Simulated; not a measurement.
# SnO2: substituted relatives, part 3 of 4

Aim: put other elements on the sites of SnO2 (Sn → C), relax each crystal within the symmetry of the start, and see how size, gap and stability follow.

DFT PBE, scalar-relativistic, plane waves, PAW.

## (5) The relaxation (CO2)

Contents of input.yaml:

```yaml
crystal:
  lattice:
    - [5.3328630362, 0.0, 0.0]
    - [0.0, 5.3328630362, 0.0]
    - [0.0, 0.0, 2.1471734891]
  atoms:
    - { symbol: C, position: [0.5, 0.5, 0.5] }
    - { symbol: C, position: [0.0, 0.0, 0.0] }
    - { symbol: O, position: [0.1327762291, 0.8672237709, 0.5] }
    - { symbol: O, position: [0.8672237709, 0.1327762291, 0.5] }
    - { symbol: O, position: [0.3672237709, 0.3672237709, 0.0] }
    - { symbol: O, position: [0.6327762291, 0.6327762291, 0.0] }
basis:
  ecutwfc: 420
kpoints:
  mp_grid: { grid: [8, 8, 16] }
hamiltonian:
  xc: pbe
scf:
  occupations: { method: gaussian, width: 0.02 }
output:
  forces: true
  stress: true
  eigenvalues: true
relax:
  adjacent_minimum: "off"
  f_tol: 0.01
  max_steps: 60
  cell: { stress_tol: 0.1 }
```

Started as:

```bash
$ dft run input.yaml --threads 1 --pin off --max-ram 2560MiB --backend cpu --events-out ev --progress --plain --runs-dir out
```

The program printed:

```text
Warning: RAYON_NUM_THREADS=1 ignored (pool sized by the plan → 1); use --threads N
[... 9 set-up lines as earlier in the session ...]
Crystal: 6 atoms, lattice volume = 61.064 Å³
Basis set: ecut = 420 eV, 1199 PW (Γ), exchange–correlation on 72×72×30 points (8 copies of the dense FFT grid, shifted against one another)
Bands: 22, of which v1, the nominal top of the filled ones, is band 16 counted from 1 (15 counted from 0)
[... 1 set-up line as earlier in the session ...]
Space group: P42/mnm (ITA 136), of the structure as read, at distance tolerance 3.9e-5 Å
k-points: 135 of 1024
[... 8 set-up lines as earlier in the session ...]
SCF iter   1: F=—  HF=-2760.784200 eV  |F-HF|=—  |Δ(HF+E_count)|=         —  Δρ=1.64e-2  dr2=1.08e-1  ethr=1.77e-3  ⟨swp⟩=6.0  Hψ=13724  notcnv=0
preconditioner: auto → none  [insulator: Δε(μ)=0.717 eV  Ē_g=15.861 eV  σ=0.020 eV  W_gap=1.00  n_scr=12 (ndim 8)  ℏωp=26.9 eV  f_vac=0.149  D(μ)=0.00/eV (n_scr^D=0)  ε∞_Penn≈3.9]
SCF iter   2: F=—  HF=-2760.782188 eV  |F-HF|=—  |Δ(HF+E_count)|=   2.01e-3  Δρ=1.15e-2  dr2=6.31e-2  ethr=3.38e-4  ⟨swp⟩=2.6  Hψ=6377  notcnv=0  defer=257
SCF iter   3: F=—  HF=-2760.768721 eV  |F-HF|=—  |Δ(HF+E_count)|=   1.35e-2  Δρ=3.77e-3  dr2=2.46e-3  ethr=1.97e-4  ⟨swp⟩=2.1  Hψ=4722  notcnv=0  defer=257
SCF iter   4: F=—  HF=-2760.770660 eV  |F-HF|=—  |Δ(HF+E_count)|=   1.94e-3  Δρ=3.54e-4  dr2=2.54e-5  ethr=7.68e-6  ⟨swp⟩=2.1  Hψ=4887  notcnv=0  defer=257
SCF iter   5: F=—  HF=-2760.770769 eV  |F-HF|=—  |Δ(HF+E_count)|=   1.08e-4  Δρ=1.04e-4  dr2=2.43e-6  ethr=7.95e-8  ⟨swp⟩=2.1  Hψ=4632  notcnv=0  defer=257
SCF iter   6: F=-2760.770772 eV  HF=-2760.770772 eV  |F-HF|=1.57e-8  |Δ(HF+E_count)|=   3.45e-6  Δρ=9.61e-6  dr2=3.53e-8  ethr=3.13e-10  ⟨swp⟩=7.7  Hψ=14594  notcnv=0
SCF 1 converged in 6 iterations: F = -2760.770772 eV  dr2 = 3.53e-8
relax step   1: F+E_penalty+E_count = -2760.77077204 eV  Δ(F+E_penalty+E_count) = +0.000e0 eV  max|allowed force component| = 2.435e-2 eV/Å  Δτ_max = 0.0000 Å  P = +0.341 GPa  Ω = 61.064 Å³  (6 SCF iters, dr2 threshold 1.00e-7 eV, accepted)
Crystal: 6 atoms, lattice volume = 61.804 Å³
Basis set: ecut = 420 eV, 1223 PW (Γ), exchange–correlation on 72×72×30 points (8 copies of the dense FFT grid, shifted against one another)
[... 2 set-up lines as earlier in the session ...]
iter 1 solved again at ethr=1.69e-6 eV; its pass at ethr=3.10e-3 eV (dr2=5.40e-4 eV) is discarded
SCF iter   1: F=—  HF=-2760.767458 eV  |F-HF|=—  |Δ(HF+E_count)|=         —  Δρ=1.44e-3  dr2=4.41e-4  ethr=1.69e-6  ⟨swp⟩=2.2  Hψ=19378  notcnv=0
preconditioner: auto → none  [insulator: Δε(μ)=0.441 eV  Ē_g=15.780 eV  σ=0.020 eV  W_gap=1.00  n_scr=12 (ndim 8)  ℏωp=26.7 eV  f_vac=0.155  D(μ)=0.00/eV (n_scr^D=0)  ε∞_Penn≈3.9]
SCF iter   2: F=—  HF=-2760.767584 eV  |F-HF|=—  |Δ(HF+E_count)|=   1.26e-4  Δρ=8.25e-4  dr2=1.34e-4  ethr=1.38e-6  ⟨swp⟩=2.6  Hψ=4715  notcnv=0
SCF iter   3: F=—  HF=-2760.767599 eV  |F-HF|=—  |Δ(HF+E_count)|=   1.50e-5  Δρ=4.32e-4  dr2=8.06e-5  ethr=4.17e-7  ⟨swp⟩=2.1  Hψ=4881  notcnv=0
SCF iter   4: F=-2760.767589 eV  HF=-2760.767589 eV  |F-HF|=5.83e-8  |Δ(HF+E_count)|=   9.71e-6  Δρ=2.84e-5  dr2=1.86e-7  ethr=1.87e-9  ⟨swp⟩=4.6  Hψ=16138  notcnv=0
SCF 2 converged in 4 iterations: F = -2760.767589 eV  dr2 = 1.86e-7
relax step   2: F+E_penalty+E_count = -2760.76758947 eV  Δ(F+E_penalty+E_count) = +3.183e-3 eV  max|allowed force component| = 1.364e-2 eV/Å  Δτ_max = 0.0056 Å  P = +0.087 GPa  Ω = 61.804 Å³  energy of the carried Pulay correction = -4.166e-3 eV  (4 SCF iters, dr2 threshold 6.00e-7 eV, accepted)
Crystal: 6 atoms, lattice volume = 61.865 Å³
iter 1 solved again at ethr=1.92e-8 eV; its pass at ethr=3.10e-3 eV (dr2=6.13e-6 eV) is discarded
SCF iter   1: F=—  HF=-2760.767168 eV  |F-HF|=—  |Δ(HF+E_count)|=         —  Δρ=1.23e-4  dr2=4.63e-6  ethr=1.92e-8  ⟨swp⟩=2.6  Hψ=18547  notcnv=0
preconditioner: auto → none  [insulator: Δε(μ)=0.446 eV  Ē_g=15.777 eV  σ=0.020 eV  W_gap=1.00  n_scr=12 (ndim 8)  ℏωp=26.7 eV  f_vac=0.154  D(μ)=0.00/eV (n_scr^D=0)  ε∞_Penn≈3.9]
SCF iter   2: F=—  HF=-2760.767269 eV  |F-HF|=—  |Δ(HF+E_count)|=   1.01e-4  Δρ=8.11e-5  dr2=1.94e-6  ethr=1.45e-8  ⟨swp⟩=2.0  Hψ=4878  notcnv=0
SCF iter   3: F=—  HF=-2760.767268 eV  |F-HF|=—  |Δ(HF+E_count)|=   1.02e-7  Δρ=3.89e-5  dr2=4.26e-7  ethr=6.06e-9  ⟨swp⟩=3.0  Hψ=5686  notcnv=0
SCF iter   4: F=—  HF=-2760.767269 eV  |F-HF|=—  |Δ(HF+E_count)|=   8.56e-8  Δρ=1.66e-5  dr2=7.45e-8  ethr=1.33e-9  ⟨swp⟩=1.2  Hψ=3081  notcnv=0
SCF iter   5: F=-2760.767269 eV  HF=-2760.767269 eV  |F-HF|=4.45e-10  |Δ(HF+E_count)|=   2.07e-8  Δρ=3.66e-6  dr2=3.95e-9  ethr=1.23e-10  ⟨swp⟩=4.0  Hψ=9169  notcnv=0
SCF 3 converged in 5 iterations: F = -2760.767269 eV  dr2 = 3.95e-9
relax step   3: F+E_penalty+E_count = -2760.76726858 eV  Δ(F+E_penalty+E_count) = +3.209e-4 eV  max|allowed force component| = 6.230e-5 eV/Å  Δτ_max = 0.0002 Å  P = +0.039 GPa  Ω = 61.865 Å³  energy of the carried Pulay correction = -4.504e-3 eV  (5 SCF iters, dr2 threshold 3.94e-8 eV, accepted)
Crystal: 6 atoms, lattice volume = 61.881 Å³
iter 1 solved again at ethr=3.25e-9 eV; its pass at ethr=3.10e-3 eV (dr2=1.04e-6 eV) is discarded
SCF iter   1: F=—  HF=-2760.767079 eV  |F-HF|=—  |Δ(HF+E_count)|=         —  Δρ=4.27e-5  dr2=8.36e-7  ethr=3.25e-9  ⟨swp⟩=2.2  Hψ=17657  notcnv=0
preconditioner: auto → none  [insulator: Δε(μ)=0.447 eV  Ē_g=15.776 eV  σ=0.020 eV  W_gap=1.00  n_scr=12 (ndim 8)  ℏωp=26.7 eV  f_vac=0.154  D(μ)=0.00/eV (n_scr^D=0)  ε∞_Penn≈3.9]
SCF iter   2: F=—  HF=-2760.767179 eV  |F-HF|=—  |Δ(HF+E_count)|=   1.00e-4  Δρ=2.54e-5  dr2=2.25e-7  ethr=2.61e-9  ⟨swp⟩=2.0  Hψ=4924  notcnv=0
SCF iter   3: F=—  HF=-2760.767179 eV  |F-HF|=—  |Δ(HF+E_count)|=   3.41e-8  Δρ=1.15e-5  dr2=5.23e-8  ethr=7.02e-10  ⟨swp⟩=2.7  Hψ=5647  notcnv=0
SCF iter   4: F=-2760.767179 eV  HF=-2760.767179 eV  |F-HF|=2.62e-9  |Δ(HF+E_count)|=   4.68e-9  Δρ=5.06e-6  dr2=8.44e-9  ethr=9.20e-11  ⟨swp⟩=4.0  Hψ=8938  notcnv=0
SCF 4 converged in 4 iterations: F = -2760.767179 eV  dr2 = 8.44e-9
relax step   4: F+E_penalty+E_count = -2760.76717902 eV  Δ(F+E_penalty+E_count) = +8.955e-5 eV  max|allowed force component| = 5.693e-4 eV/Å  Δτ_max = 0.0001 Å  P = +0.002 GPa  Ω = 61.881 Å³  energy of the carried Pulay correction = -4.595e-3 eV  (4 SCF iters, dr2 threshold 2.94e-8 eV, accepted)
Initial wavefunctions: pseudopotential atomic-orbital guess (no wavefunctions were taken with the density)
iter 1 solved again at ethr=2.22e-8 eV; its pass at ethr=3.10e-3 eV (dr2=7.10e-6 eV) is discarded
SCF iter   1: F=—  HF=-2760.772103 eV  |F-HF|=—  |Δ(HF+E_count)|=         —  Δρ=2.24e-4  dr2=2.34e-6  ethr=2.22e-8  ⟨swp⟩=3.0  Hψ=22849  notcnv=0
preconditioner: auto → none  [insulator: Δε(μ)=0.447 eV  Ē_g=15.775 eV  σ=0.020 eV  W_gap=1.00  n_scr=12 (ndim 8)  ℏωp=26.7 eV  f_vac=0.154  D(μ)=0.00/eV (n_scr^D=0)  ε∞_Penn≈3.9]
SCF iter   2: F=—  HF=-2760.772624 eV  |F-HF|=—  |Δ(HF+E_count)|=   5.21e-4  Δρ=1.09e-4  dr2=6.07e-7  ethr=7.30e-9  ⟨swp⟩=2.3  Hψ=4790  notcnv=0
SCF iter   3: F=—  HF=-2760.772748 eV  |F-HF|=—  |Δ(HF+E_count)|=   1.24e-4  Δρ=4.08e-5  dr2=6.52e-7  ethr=1.90e-9  ⟨swp⟩=2.0  Hψ=4804  notcnv=0
SCF iter   4: F=—  HF=-2760.772753 eV  |F-HF|=—  |Δ(HF+E_count)|=   4.14e-6  Δρ=9.43e-6  dr2=1.25e-8  ethr=1.90e-9  ⟨swp⟩=3.0  Hψ=5751  notcnv=0
SCF iter   5: F=-2760.772753 eV  HF=-2760.772753 eV  |F-HF|=1.01e-8  |Δ(HF+E_count)|=   7.11e-7  Δρ=1.36e-6  dr2=2.21e-10  ethr=1.00e-12  ⟨swp⟩=3.5  Hψ=12472  notcnv=0
SCF 5 converged in 5 iterations: F = -2760.772753 eV  dr2 = 2.21e-10
relax step   5: F+E_penalty+E_count = -2760.77275326 eV  Δ(F+E_penalty+E_count) = -5.574e-3 eV  max|allowed force component| = 3.085e-4 eV/Å  Δτ_max = 0.0000 Å  P = +0.154 GPa  Ω = 61.881 Å³  stress off target by 2.74e-1 GPa  SCF on the basis re-selected at this cell (its energy is not comparable with the rows above)  (5 SCF iters)
basis re-selected at this cell: Δ(F+E_penalty+E_count) = -5.574e-3 eV, ΔP = +0.152 GPa vs the last step (what re-selecting the basis moved, of the pressure what is left beyond the Pulay correction that the steps carried, after the strain that the cell walked since its last selection, with what the two solves' SCF thresholds leave and, on support functions, any second-order correction that the steps lacked; it is no measure of the basis error at this ecutwfc). This SCF's stress stands 2.74e-1 GPa from its target on what of the cell is left free (relax.cell.stress_tol is 1.00e-1 GPa) and its largest allowed force component is 3.08e-4 eV/Å (relax.f_tol is 1.00e-2 eV/Å): not within both, so this SCF does not close the relaxation
Crystal: 6 atoms, lattice volume = 62.459 Å³
Basis set: ecut = 420 eV, 1227 PW (Γ), exchange–correlation on 72×72×30 points (8 copies of the dense FFT grid, shifted against one another)
iter 1 solved again at ethr=1.07e-6 eV; its pass at ethr=3.10e-3 eV (dr2=3.44e-4 eV) is discarded
SCF iter   1: F=—  HF=-2760.769637 eV  |F-HF|=—  |Δ(HF+E_count)|=         —  Δρ=1.12e-3  dr2=2.57e-4  ethr=1.07e-6  ⟨swp⟩=2.3  Hψ=19040  notcnv=0
preconditioner: auto → none  [insulator: Δε(μ)=0.429 eV  Ē_g=15.755 eV  σ=0.020 eV  W_gap=1.00  n_scr=12 (ndim 8)  ℏωp=26.6 eV  f_vac=0.158  D(μ)=0.00/eV (n_scr^D=0)  ε∞_Penn≈3.8]
SCF iter   2: F=—  HF=-2760.769653 eV  |F-HF|=—  |Δ(HF+E_count)|=   1.61e-5  Δρ=6.29e-4  dr2=7.39e-5  ethr=8.02e-7  ⟨swp⟩=2.6  Hψ=4477  notcnv=0
SCF iter   3: F=—  HF=-2760.769770 eV  |F-HF|=—  |Δ(HF+E_count)|=   1.17e-4  Δρ=3.19e-4  dr2=4.27e-5  ethr=2.31e-7  ⟨swp⟩=2.1  Hψ=4921  notcnv=0
SCF iter   4: F=-2760.769765 eV  HF=-2760.769765 eV  |F-HF|=3.89e-8  |Δ(HF+E_count)|=   4.76e-6  Δρ=2.06e-5  dr2=8.96e-8  ethr=5.88e-10  ⟨swp⟩=4.3  Hψ=14331  notcnv=0
SCF 6 converged in 4 iterations: F = -2760.769765 eV  dr2 = 8.96e-8
relax step   6: F+E_penalty+E_count = -2760.76976532 eV  Δ(F+E_penalty+E_count) = +2.988e-3 eV  max|allowed force component| = 1.825e-3 eV/Å  Δτ_max = 0.0044 Å  P = +0.058 GPa  Ω = 62.459 Å³  energy of the carried Pulay correction = -3.637e-3 eV  (4 SCF iters, dr2 threshold 1.88e-7 eV, accepted)
Basis set: ecut = 420 eV, 1227 PW (Γ), exchange–correlation on 80×80×30 points (8 copies of the dense FFT grid, shifted against one another)
iter 1 solved again at ethr=1.81e-8 eV; its pass at ethr=3.10e-3 eV (dr2=5.80e-6 eV) is discarded
SCF iter   1: F=—  HF=-2760.773253 eV  |F-HF|=—  |Δ(HF+E_count)|=         —  Δρ=1.37e-4  dr2=1.10e-6  ethr=1.81e-8  ⟨swp⟩=3.0  Hψ=22867  notcnv=0
preconditioner: auto → none  [insulator: Δε(μ)=0.434 eV  Ē_g=15.756 eV  σ=0.020 eV  W_gap=1.00  n_scr=12 (ndim 8)  ℏωp=26.6 eV  f_vac=0.156  D(μ)=0.00/eV (n_scr^D=0)  ε∞_Penn≈3.8]
SCF iter   2: F=—  HF=-2760.773380 eV  |F-HF|=—  |Δ(HF+E_count)|=   1.27e-4  Δρ=6.56e-5  dr2=2.85e-7  ethr=3.44e-9  ⟨swp⟩=2.0  Hψ=4400  notcnv=0
SCF iter   3: F=—  HF=-2760.773424 eV  |F-HF|=—  |Δ(HF+E_count)|=   4.40e-5  Δρ=2.81e-5  dr2=2.99e-7  ethr=8.90e-10  ⟨swp⟩=2.0  Hψ=4959  notcnv=0
SCF iter   4: F=—  HF=-2760.773426 eV  |F-HF|=—  |Δ(HF+E_count)|=   2.12e-6  Δρ=6.53e-6  dr2=5.51e-9  ethr=8.90e-10  ⟨swp⟩=3.0  Hψ=5740  notcnv=0
SCF iter   5: F=-2760.773426 eV  HF=-2760.773426 eV  |F-HF|=7.10e-9  |Δ(HF+E_count)|=   3.63e-7  Δρ=1.10e-6  dr2=1.45e-10  ethr=1.00e-12  ⟨swp⟩=3.2  Hψ=12065  notcnv=0
SCF 7 converged in 5 iterations: F = -2760.773426 eV  dr2 = 1.45e-10
relax step   7: F+E_penalty+E_count = -2760.77342623 eV  Δ(F+E_penalty+E_count) = -3.661e-3 eV  max|allowed force component| = 1.976e-3 eV/Å  Δτ_max = 0.0000 Å  P = +0.104 GPa  Ω = 62.459 Å³  stress off target by 1.36e-1 GPa  SCF on the basis re-selected at this cell (its energy is not comparable with the rows above)  (5 SCF iters)
basis re-selected at this cell: Δ(F+E_penalty+E_count) = -3.661e-3 eV, ΔP = +0.047 GPa vs the last step (what re-selecting the basis moved, of the pressure what is left beyond the Pulay correction that the steps carried, after the strain that the cell walked since its last selection, with what the two solves' SCF thresholds leave and, on support functions, any second-order correction that the steps lacked; it is no measure of the basis error at this ecutwfc). The dense FFT grid was sized anew with the basis: this SCF ran on 40×40×15 points, the steps before it on 36×36×15, so part of this shift can come from that change (see relax.cell in the input reference). This SCF's stress stands 1.36e-1 GPa from its target on what of the cell is left free (relax.cell.stress_tol is 1.00e-1 GPa) and its largest allowed force component is 1.98e-3 eV/Å (relax.f_tol is 1.00e-2 eV/Å): not within both, so this SCF does not close the relaxation
Crystal: 6 atoms, lattice volume = 62.914 Å³
iter 1 solved again at ethr=6.67e-7 eV; its pass at ethr=3.10e-3 eV (dr2=2.14e-4 eV) is discarded
SCF iter   1: F=—  HF=-2760.770846 eV  |F-HF|=—  |Δ(HF+E_count)|=         —  Δρ=8.69e-4  dr2=1.56e-4  ethr=6.67e-7  ⟨swp⟩=2.3  Hψ=19063  notcnv=0
preconditioner: auto → none  [insulator: Δε(μ)=0.421 eV  Ē_g=15.739 eV  σ=0.020 eV  W_gap=1.00  n_scr=12 (ndim 8)  ℏωp=26.5 eV  f_vac=0.160  D(μ)=0.00/eV (n_scr^D=0)  ε∞_Penn≈3.8]
SCF iter   2: F=—  HF=-2760.770855 eV  |F-HF|=—  |Δ(HF+E_count)|=   9.20e-6  Δρ=4.87e-4  dr2=4.47e-5  ethr=4.88e-7  ⟨swp⟩=2.5  Hψ=4576  notcnv=0
SCF iter   3: F=—  HF=-2760.770840 eV  |F-HF|=—  |Δ(HF+E_count)|=   1.55e-5  Δρ=2.47e-4  dr2=2.59e-5  ethr=1.40e-7  ⟨swp⟩=2.2  Hψ=4995  notcnv=0
SCF iter   4: F=—  HF=-2760.770837 eV  |F-HF|=—  |Δ(HF+E_count)|=   2.98e-6  Δρ=1.55e-5  dr2=5.22e-8  ethr=8.08e-8  ⟨swp⟩=2.6  Hψ=4746  notcnv=0
SCF iter   5: F=-2760.770837 eV  HF=-2760.770837 eV  |F-HF|=2.05e-11  |Δ(HF+E_count)|=   5.03e-8  Δρ=3.10e-6  dr2=2.88e-9  ethr=1.45e-10  ⟨swp⟩=4.8  Hψ=10577  notcnv=0
SCF 8 converged in 5 iterations: F = -2760.770837 eV  dr2 = 2.88e-9
relax step   8: F+E_penalty+E_count = -2760.77083666 eV  Δ(F+E_penalty+E_count) = +2.590e-3 eV  max|allowed force component| = 9.690e-4 eV/Å  Δτ_max = 0.0035 Å  P = +0.027 GPa  Ω = 62.914 Å³  energy of the carried Pulay correction = -2.837e-3 eV  (5 SCF iters, dr2 threshold 4.63e-8 eV, accepted)
iter 1 solved again at ethr=1.59e-8 eV; its pass at ethr=3.10e-3 eV (dr2=5.10e-6 eV) is discarded
SCF iter   1: F=—  HF=-2760.773852 eV  |F-HF|=—  |Δ(HF+E_count)|=         —  Δρ=9.67e-5  dr2=6.58e-7  ethr=1.59e-8  ⟨swp⟩=3.0  Hψ=22886  notcnv=0
preconditioner: auto → none  [insulator: Δε(μ)=0.425 eV  Ē_g=15.740 eV  σ=0.020 eV  W_gap=1.00  n_scr=12 (ndim 8)  ℏωp=26.5 eV  f_vac=0.159  D(μ)=0.00/eV (n_scr^D=0)  ε∞_Penn≈3.8]
SCF iter   2: F=—  HF=-2760.773878 eV  |F-HF|=—  |Δ(HF+E_count)|=   2.63e-5  Δρ=4.61e-5  dr2=1.96e-7  ethr=2.06e-9  ⟨swp⟩=2.6  Hψ=4899  notcnv=0
SCF iter   3: F=—  HF=-2760.773892 eV  |F-HF|=—  |Δ(HF+E_count)|=   1.39e-5  Δρ=2.22e-5  dr2=1.54e-7  ethr=6.13e-10  ⟨swp⟩=2.0  Hψ=4700  notcnv=0
SCF iter   4: F=—  HF=-2760.773893 eV  |F-HF|=—  |Δ(HF+E_count)|=   1.55e-6  Δρ=4.55e-6  dr2=3.12e-9  ethr=4.80e-10  ⟨swp⟩=3.0  Hψ=5767  notcnv=0
SCF iter   5: F=-2760.773893 eV  HF=-2760.773893 eV  |F-HF|=1.70e-9  |Δ(HF+E_count)|=   1.17e-7  Δρ=7.50e-7  dr2=7.88e-11  ethr=1.00e-12  ⟨swp⟩=2.6  Hψ=11712  notcnv=0
SCF 9 converged in 5 iterations: F = -2760.773893 eV  dr2 = 7.88e-11
relax step   9: F+E_penalty+E_count = -2760.77389344 eV  Δ(F+E_penalty+E_count) = -3.057e-3 eV  max|allowed force component| = 9.376e-4 eV/Å  Δτ_max = 0.0000 Å  P = +0.048 GPa  Ω = 62.914 Å³  stress off target by 6.88e-2 GPa  SCF on the basis re-selected at this cell (its energy is not comparable with the rows above)  (5 SCF iters)
basis re-selected at this cell: Δ(F+E_penalty+E_count) = -3.057e-3 eV, ΔP = +0.021 GPa vs the last step (what re-selecting the basis moved, of the pressure what is left beyond the Pulay correction that the steps carried, after the strain that the cell walked since its last selection, with what the two solves' SCF thresholds leave and, on support functions, any second-order correction that the steps lacked; it is no measure of the basis error at this ecutwfc). This SCF's stress stands 6.88e-2 GPa from its target on what of the cell is left free (relax.cell.stress_tol is 1.00e-1 GPa) and its largest allowed force component is 9.38e-4 eV/Å (relax.f_tol is 1.00e-2 eV/Å): within both
SCF converged after 5 iterations
Free energy (F): -2760.773893 eV
Harris-Foulkes:  -2760.773893 eV  (|F-HF|=1.70e-9)
Internal energy: -2760.773893 eV  (E = F + TS)
E sigma→0 (E₀):  -2760.773893 eV
Fermi energy:    2.975458 eV
--- Per-component energies (eV) ---
  E_band       = -194.331582
  E_kinetic    = 870.507721
  E_local      = -2286.891468  (includes V_loc(G=0)·N_el)
  E_nonlocal   = 244.101653
  E_hartree    = 809.396259
  E_xc         = -385.195604
  E_vxc        = -487.874702  (∫ρ·V_xc dr)
  E_paw        = -827.988635  (= ΣΔE_a)
  E_vpaw       = -152.976956  (= ΣTr[D̂ρ^β])
  E_aug_tail   = 0.009653  (compensation charges beyond the density's cutoff)
  E_ewald      = -1184.713472
  E_smearing   = -0.000000  (= −TS)
  E_closure    = 0.000000  (closes the sum)
  Σ components = -2760.773893   (vs F -2760.773893, Δ=0.00e0)
--- Forces (eV/Å), atoms counted from 1 ---
  atom   1  C      0.00000000    -0.00000000     0.00000000
  atom   2  C      0.00000000     0.00000000     0.00000000
  atom   3  O      0.00093764    -0.00093764     0.00000000
  atom   4  O     -0.00093764     0.00093764     0.00000000
  atom   5  O     -0.00093764    -0.00093764     0.00000000
  atom   6  O      0.00093764     0.00093764     0.00000000
  max |Σ_I F_I| component: 2.17e-19 eV/Å
--- Stress (GPa, compression-positive) ---
        0.068811       0.000000       0.000000
        0.000000       0.068811       0.000000
        0.000000       0.000000       0.004919
  P = ⅓ Tr σ = 0.0475 GPa (0.475 kbar)
--- Band table (eV; the first three rows and the last of 135) ---
  k-point 0: bands = ["-21.3262", "-21.0949", "-17.0913", "-17.0913", "-5.1432", "-4.7546", "-4.4133", "-4.4133", "-1.7409", "-1.6754", "-0.5237", "0.0125", "0.0125", "0.7804", "2.7616", "2.7616", "7.4939", "7.8261", "7.8261", "10.0293", "12.9344", "13.3169"]
  k-point 1: bands = ["-21.2479", "-21.0184", "-17.0043", "-17.0043", "-5.0944", "-4.7036", "-4.3133", "-4.3133", "-2.1814", "-2.1363", "-0.4563", "0.0080", "0.0080", "0.8279", "2.3568", "2.3568", "7.7627", "7.7627", "7.7729", "10.2708", "12.8148", "13.6849"]
  k-point 2: bands = ["-21.0158", "-20.7918", "-16.7457", "-16.7457", "-4.9726", "-4.5565", "-4.0155", "-4.0155", "-3.3081", "-3.2963", "-0.2589", "-0.1943", "-0.1943", "0.9653", "1.5360", "1.5360", "7.5535", "7.5535", "8.4404", "10.6314", "12.4174", "14.0428"]
  k-point 134: bands = ["-18.1929", "-18.1929", "-13.4756", "-13.4756", "-10.6637", "-10.6637", "-7.2603", "-7.2603", "-3.1729", "-3.1729", "0.3628", "0.3628", "1.9558", "1.9558", "1.9810", "1.9810", "3.6456", "3.6456", "8.1875", "8.1875", "14.8927", "14.8927"]
--- Relaxed structure (6 steps of the walk, 6 accepted, 3 SCFs on fresh bases) ---
  F+E_penalty+E_count = -2760.77389344 eV   max|allowed force component| = 9.376e-4 eV/Å   (the final SCF, on the basis selected at the relaxed cell)
  cell:  # Å, volume = 62.9137 Å³
    - [5.4143422541993385, -7.783799550682498e-34, 0.0]
    - [2.6896898970944755e-34, 5.4143422541993385, 0.0]
    - [0.0, 0.0, 2.146118141405136]
  atoms:
    - { symbol: C, position: [0.5, 0.5, 0.49999999999999994] }
    - { symbol: C, position: [2.58367831972072e-20, -1.2918391598603758e-20, 0.0] }
    - { symbol: O, position: [0.13095255057586092, 0.8690474494241391, 0.49999999999999994] }
    - { symbol: O, position: [0.8690474494241391, 0.13095255057586092, 0.49999999999999994] }
    - { symbol: O, position: [0.3690474494241392, 0.3690474494241392, 0.0] }
    - { symbol: O, position: [0.6309525505758609, 0.6309525505758609, 0.0] }
```

Run time: 83 s. Hardware: 1 thread of Intel Xeon at 2.70GHz, shared host; peak memory 0.46 GiB.

Relaxation path:

| step | energy from step 1 (eV/cell) | largest force component (eV/Å) | pressure (GPa) | volume (Å³) |
| --- | --- | --- | --- | --- |
| 1 | 0.0000 | 0.0243 | 0.34 | 61.06 |
| 2 | 0.0032 | 0.0136 | 0.09 | 61.80 |
| 3 | 0.0035 | 0.0001 | 0.04 | 61.86 |
| 4 | 0.0036 | 0.0006 | 0.00 | 61.88 |
| 5 | -0.0020 | 0.0003 | 0.15 | 61.88 |
| 6 | 0.0010 | 0.0018 | 0.06 | 62.46 |
| 7 | -0.0027 | 0.0020 | 0.10 | 62.46 |
| 8 | -0.0001 | 0.0010 | 0.03 | 62.91 |
| 9 | -0.0031 | 0.0009 | 0.05 | 62.91 |

Step 1 is the start. Steps 5, 7, 9 each repeat the geometry before them on a plane-wave basis chosen anew, so the energy can jump there without any move. The walk judges its steps with a correction for the finite basis (Pulay term) that this column leaves out, so accepted steps can climb here and lower ones be refused.

|  | before | after | change |
| --- | --- | --- | --- |
| a (Å) | 5.333 | 5.414 | +1.5 % |
| b (Å) | 5.333 | 5.414 | +1.5 % |
| c (Å) | 2.147 | 2.146 | 0.0 % |
| volume (Å³/atom) | 10.18 | 10.49 | +3.0 % |
| shortest distance (Å) | 1.468 | 1.469 | 0.0 % |
| space group (0.01 Å) | P4_2/mnm | P4_2/mnm | same |

Forces and stress were held to the start's 16 operations: a distortion of lower symmetry was not tested.

(Continued in part 4 of 4.)
